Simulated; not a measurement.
# Y: stress in a strained cell

Y is deformed so: equal xx and yy strain of -2 %. What stress and forces result, by LAPW, PAW and all-electron datasets made for the crystal?

Method: DFT LDA, scalar-relativistic.

## Step 1: The system as given

Symmetry: Fm-3m, No. 225, cubic system. The conventional cell has a = 4.970 Å, b = 4.970 Å, c = 4.970 Å, α = 90.00°, β = 90.00°, γ = 90.00°. Y (site symmetry m-3m) has 12 Y at 3.51 Å as nearest neighbours.

Structure file:

```
Y
1.0
     0.00000    2.48500    2.48500
     2.48500    0.00000    2.48500
     2.48500    2.48500    0.00000
Y
1
Direct
  0.00000 0.00000 0.00000
```

## Step 2: After the deformation

Space group Fm-3m before, I4/mmm after.

## Step 3: LAPW, all electrons

Input file input.yaml:

```yaml
crystal:
  lattice:
    - [0.0, 2.4353, 2.485]
    - [2.4353, 0.0, 2.485]
    - [2.4353, 2.4353, 0.0]
  atoms:
    - { symbol: "Y", position: [0.0, 0.0, 0.0] }
kpoints:
  mp_grid: { grid: [13, 13, 13] }
  band_path:
    path:
      - [0.0, 0.0, 0.0]
      - [0.0, 0.5, 0.5]
      - [0.25, 0.75, 0.5]
      - [0.0, 0.5, 0.0]
      - [0.0, 0.0, 0.0]
      - [0.5, 0.5, 0.0]
      - [0.37005, 0.62995, 0.0]
      - [-0.37005, 0.37005, 0.0]
      - [0.0, 0.0, 0.0]
    npoints: 5
scf:
  occupations: { method: fermi_dirac, width: 0.05 }
hamiltonian:
  xc: lda
  pseudopotentials: { kind: all_electron, lapw: { basis_error: 0.001 } }
output:
  forces: true
  stress: true
  eigenvalues: true
```

Started as:

```sh
$ dft run input.yaml --threads 1 --pin off --max-ram 3072MiB --backend cpu --events-out ev --progress --plain --runs-dir out
```

The log of the run (excerpt; [...] marks lines left out):

```text
LAPW: plane waves up to 6.111 Å⁻¹, error target 1.0e-3 eV per atom; small_component_spin mean_spin; Y in spheres of 1.722 Å, 21 of its electrons in bands, Dirac shells []
[...]
Pseudopotentials: kind: all_electron
Pseudopotential: Y, LAPW, valence charge 21, Koelling and Harmon's equation, gaussian nucleus
Functional definition: SPW92
[...]
Crystal: 1 atoms, lattice volume = 29.476 Å³
Basis set: ecut = 142.27911452314578 eV, 113 PW (Γ), exchange–correlation at level 2
Bands: 15, of which v1, the nominal top of the filled ones, is band 11 counted from 1 (10 counted from 0)
Symmetry: 16 space group operations
Space group: I4/mmm (ITA 139), of the structure as read, at distance tolerance 3.1e-5 Å
k-points: 196 of 2197
[...]
SCF iter   1: F=—  HF=-92016.348841 eV  |F-HF|=—  |Δ(HF+E_count)|=         —  Δρ=6.93e-3  dr2=1.47e-2  ethr=6.90e-5  ⟨swp⟩=3.2  Hψ=20498  notcnv=0
[...]
SCF iter   7: F=-92016.330557 eV  HF=-92016.330557 eV  |F-HF|=1.22e-9  |Δ(HF+E_count)|=   2.61e-7  Δρ=4.62e-6  dr2=3.75e-9  ethr=7.66e-9  ⟨swp⟩=2.0  Hψ=8593  notcnv=0
[...]
NSCF: frozen V_eff on 41 k-points
SCF converged after 7 iterations
Free energy (F): -92016.330557 eV
[...]
E sigma→0 (E₀):  -92016.324793 eV
Entropy (-TS):   -0.011529 eV (-11.529 meV/atom)
Fermi energy:    12.024567 eV
[...]
--- Forces (eV/Å), atoms counted from 1 ---
  atom   1  Y     -0.00000000     0.00000000    -0.00000000
[...]
--- Stress (GPa, compression-positive) ---
        0.212256       0.000000      -0.000000
        0.000000       0.212256      -0.000000
       -0.000000      -0.000000      -0.482022
  P = ⅓ Tr σ = -0.0192 GPa (-0.192 kbar)
--- Band table (eV; the first three rows and the last of 196) ---
  k-point 0: bands = ["-133.4076", "-133.4072", "-133.4056", "-133.4051", "-133.4051", "-30.2754", "-9.9316", "-9.9281", "-9.9281", "7.1886", "13.7508", "13.9334", "13.9334", "15.9838", "16.2588"]
[...]
```

It took 11 s on 1 thread of Arm Neoverse V2, shared host; peak memory 0.29 GiB.

Read from it: pressure -0.02 GPa; no gap.

## Step 4: PAW with frozen cores

Input file input.yaml:

```yaml
crystal:
  lattice:
    - [0.0, 2.4353, 2.485]
    - [2.4353, 0.0, 2.485]
    - [2.4353, 2.4353, 0.0]
  atoms:
    - { symbol: "Y", position: [0.0, 0.0, 0.0] }
kpoints:
  mp_grid: { grid: [13, 13, 13] }
scf:
  occupations: { method: fermi_dirac, width: 0.05 }
hamiltonian:
  xc: lda
  pseudopotentials: { kind: paw }
output:
  forces: true
  stress: true
  eigenvalues: true
  efg: { contact_densities: true }
  write_density: true
  write_potential: true
  elf: true
  volumetric_format: npy
```

Started as:

```sh
$ dft run input.yaml --threads 1 --pin off --max-ram 3072MiB --backend cpu --events-out ev --progress --plain --runs-dir out
```

The log of the run (excerpt; [...] marks lines left out):

```text
Y: output.efg is read without spin–orbit coupling, which moves field gradients at and beside such atoms by some per cent and up to a factor of two; PAW files take it under magnetization.noncollinear and magnetization.spin_orbit
[...]
Pseudopotentials: kind: paw
Pseudopotential: Y, paw, valence charge 11, recommended cutoff 420 eV (normal)
Functional definition: SPW92
[...]
Crystal: 1 atoms, lattice volume = 29.476 Å³
Basis set: ecut = 420 eV, 553 PW (Γ)
Bands: 10, of which v1, the nominal top of the filled ones, is band 6 counted from 1 (5 counted from 0)
Symmetry: 16 space group operations
Space group: I4/mmm (ITA 139), of the structure as read, at distance tolerance 3.1e-5 Å
k-points: 196 of 2197
[...]
SCF iter   1: F=—  HF=-3745.554415 eV  |F-HF|=—  |Δ(HF+E_count)|=         —  Δρ=5.29e-3  dr2=3.67e-3  ethr=1.77e-3  ⟨swp⟩=5.3  Hψ=11515  notcnv=0
[...]
SCF converged after 6 iterations
Free energy (F): -3745.553658 eV
[...]
E sigma→0 (E₀):  -3745.547892 eV
Entropy (-TS):   -0.011531 eV (-11.531 meV/atom)
Fermi energy:    10.394077 eV
[...]
--- Forces (eV/Å), atoms counted from 1 ---
  atom   1  Y     -0.00000000    -0.00000000     0.00000000
[...]
--- Stress (GPa, compression-positive) ---
        0.213362       0.000000      -0.000000
        0.000000       0.213362      -0.000000
       -0.000000      -0.000000      -0.480505
  P = ⅓ Tr σ = -0.0179 GPa (-0.179 kbar)
--- PAW observables at the nuclei: V_zz in 10²¹ V/m², potentials from the cell's mean, atoms counted from 1 ---
  atom   1  Y  V_zz =    -0.252140   η = 0.0000   by run symmetry: allowed
            electrostatic potential = -5716.506675 V   contact ρ = 441949.087040 e/Å³
--- Band table (eV; the first three rows and the last of 196) ---
  k-point 0: bands = ["-31.9056", "-11.5647", "-11.5612", "-11.5612", "5.5586", "12.1205", "12.3031", "12.3031", "14.3531", "14.6280"]
[...]
```

It took 4.4 s on 1 thread of Arm Neoverse V2, shared host; peak memory 0.37 GiB.

This run gives: pressure -0.02 GPa; no gap; Vzz Y -0.25 (η = 0.00) (10²¹ V/m²).

The fields are shown in the conventional cell of this run's space group, carried over from its grid by interpolation.

Density in a lattice plane of the grid's cell (edges 3.44 and 4.97 Å, at 0.000 of the third edge), which holds Y.

Ten even steps from ' ' (0.10 e/Å³) to '@' (3.64 e/Å³):
```
@@@@%%++::              ::++%%@@
%%##++--..              ..--++##
==--::..                  ..::--
....                          ..
                                
                                
                                
                                
                                
                                
                                
                                
                                
                                
                                
....                          ..
==--::..                  ..::--
%%##++--..              ..--++##
@@@@%%++::              ::++%%@@
%%@@@@**::              ::**@@@@
```
Columns run along the first of these edges and rows up along the second, over one cell in 16 and 20 even steps from the bottom left corner. Atoms in the plane (fractional): Y at (0.00, 0.00).

ELF in the same plane.

Ten even steps from '0' (0.14) to '9' (0.84):
```
6899720010027998
9998510121015899
9985101343101589
4421003565300124
0000024676420000
0001245666542100
3334444444444433
6655433222334556
7765421111124567
8875321000123578
7765421111124567
6655433222334556
3334444444444433
0001245666542100
0000024676420000
4421003565300124
9985101343101589
9998510121015899
6899720010027998
3599730000037995
```
Columns run along the first of these edges and rows up along the second, over one cell in 16 and 20 even steps from the bottom left corner. Atoms in the plane (fractional): Y at (0.00, 0.00).

Both are smooth fields of the valence electrons: close to the nuclei they are not physical.

The highest ELF values outside the cores: 0.73 between the atoms, 2.4 Å from Y.

## Step 5: Datasets made for this crystal

Changes to input.yaml since step 4:

```diff
@@ -13,3 +13,3 @@
   xc: lda
-  pseudopotentials: { kind: paw }
+  pseudopotentials: { kind: all_electron, datasets: crystal }
 output:
@@ -19,5 +19 @@
   efg: { contact_densities: true }
-  write_density: true
-  write_potential: true
-  elf: true
-  volumetric_format: npy
```

Started as:

```sh
$ dft run input.yaml --threads 1 --pin off --max-ram 3072MiB --backend cpu --events-out ev --progress --plain --runs-dir out
```

The log of the run (excerpt; [...] marks lines left out):

```text
[...]
band count auto-derived: 11 (N_el = 11.0; filled up to band 6; 10 by the electrons, moments and atoms)
Y: output.efg is read without spin–orbit coupling, which moves field gradients at and beside such atoms by some per cent and up to a factor of two; PAW files take it under magnetization.noncollinear and magnetization.spin_orbit
[...]
Pseudopotentials: kind: all_electron
Pseudopotential: Y, paw, valence charge 11, recommended cutoff 220 eV (normal), Koelling and Harmon's equation, gaussian nucleus
Functional definition: SPW92
[...]
Crystal: 1 atoms, lattice volume = 29.476 Å³
Basis set: ecut = 220 eV, 215 PW (Γ)
Bands: 11, of which v1, the nominal top of the filled ones, is band 6 counted from 1 (5 counted from 0)
Symmetry: 16 space group operations
Space group: I4/mmm (ITA 139), of the structure as read, at distance tolerance 3.1e-5 Å
k-points: 196 of 2197
[...]
In the spheres:  the bands' charges fall short by 4.9e-7 e at most (sound up to 1e-3)
Fermi energy:    12.024562 eV
[...]
  The terms above E_closure are by the made datasets' own strengths, without shells solved beside the bands.
--- Forces (eV/Å), atoms counted from 1 ---
  atom   1  Y      0.00000000     0.00000000     0.00000000
[...]
--- Stress (GPa, compression-positive) ---
        0.212323       0.000000      -0.000000
        0.000000       0.212323      -0.000000
       -0.000000      -0.000000      -0.481898
  P = ⅓ Tr σ = -0.0191 GPa (-0.191 kbar)
--- PAW observables at the nuclei: V_zz in 10²¹ V/m², potentials from the cell's mean, atoms counted from 1 ---
  atom   1  Y  V_zz =    -0.252113   η = 0.0000   by run symmetry: allowed
            electrostatic potential = -5712.360510 V   contact ρ = 442009.610090 e/Å³
--- Band table (eV; the first three rows and the last of 196) ---
  k-point 0: bands = ["-30.2753", "-9.9316", "-9.9280", "-9.9280", "7.1886", "13.7508", "13.9334", "13.9334", "15.9838"]
[...]
```

It took 7.6 s on 1 thread of Arm Neoverse V2, shared host; peak memory 0.35 GiB.

Result: pressure -0.02 GPa; no gap; Vzz Y -0.25 (η = 0.00) (10²¹ V/m²).

## Step 6: Stress and forces compared

Stress (GPa, compression positive):

```tsv
method	xx	yy	zz	yz	xz	xy
LAPW	0.21	0.21	-0.48	0.00	0.00	0.00
PAW	0.21	0.21	-0.48	0.00	0.00	0.00
crystal datasets	0.21	0.21	-0.48	0.00	0.00	0.00
```

```
          method  pressure (GPa)  Vzz Y (10²¹ V/m²)  SCF cycles, all passes
            LAPW           -0.02                  –                       7
             PAW           -0.02              -0.25                       6
crystal datasets           -0.02              -0.25                       6
```

## Step 7: Outcome

```
                                 quantity                                              value
                                 pressure  LAPW -0.02, PAW -0.02, crystal datasets -0.02 GPa
largest shear or deviatoric stress (LAPW)                                           0.46 GPa
```

The largest part of the stress beyond the pressure is 0.46 GPa in size, in the zz component. No run of the undeformed cell stands beside it, so the pressure holds what the given cell had before the change. PAW: stress within 0.01 GPa of LAPW. Crystal datasets: stress within 0.01 GPa of LAPW.
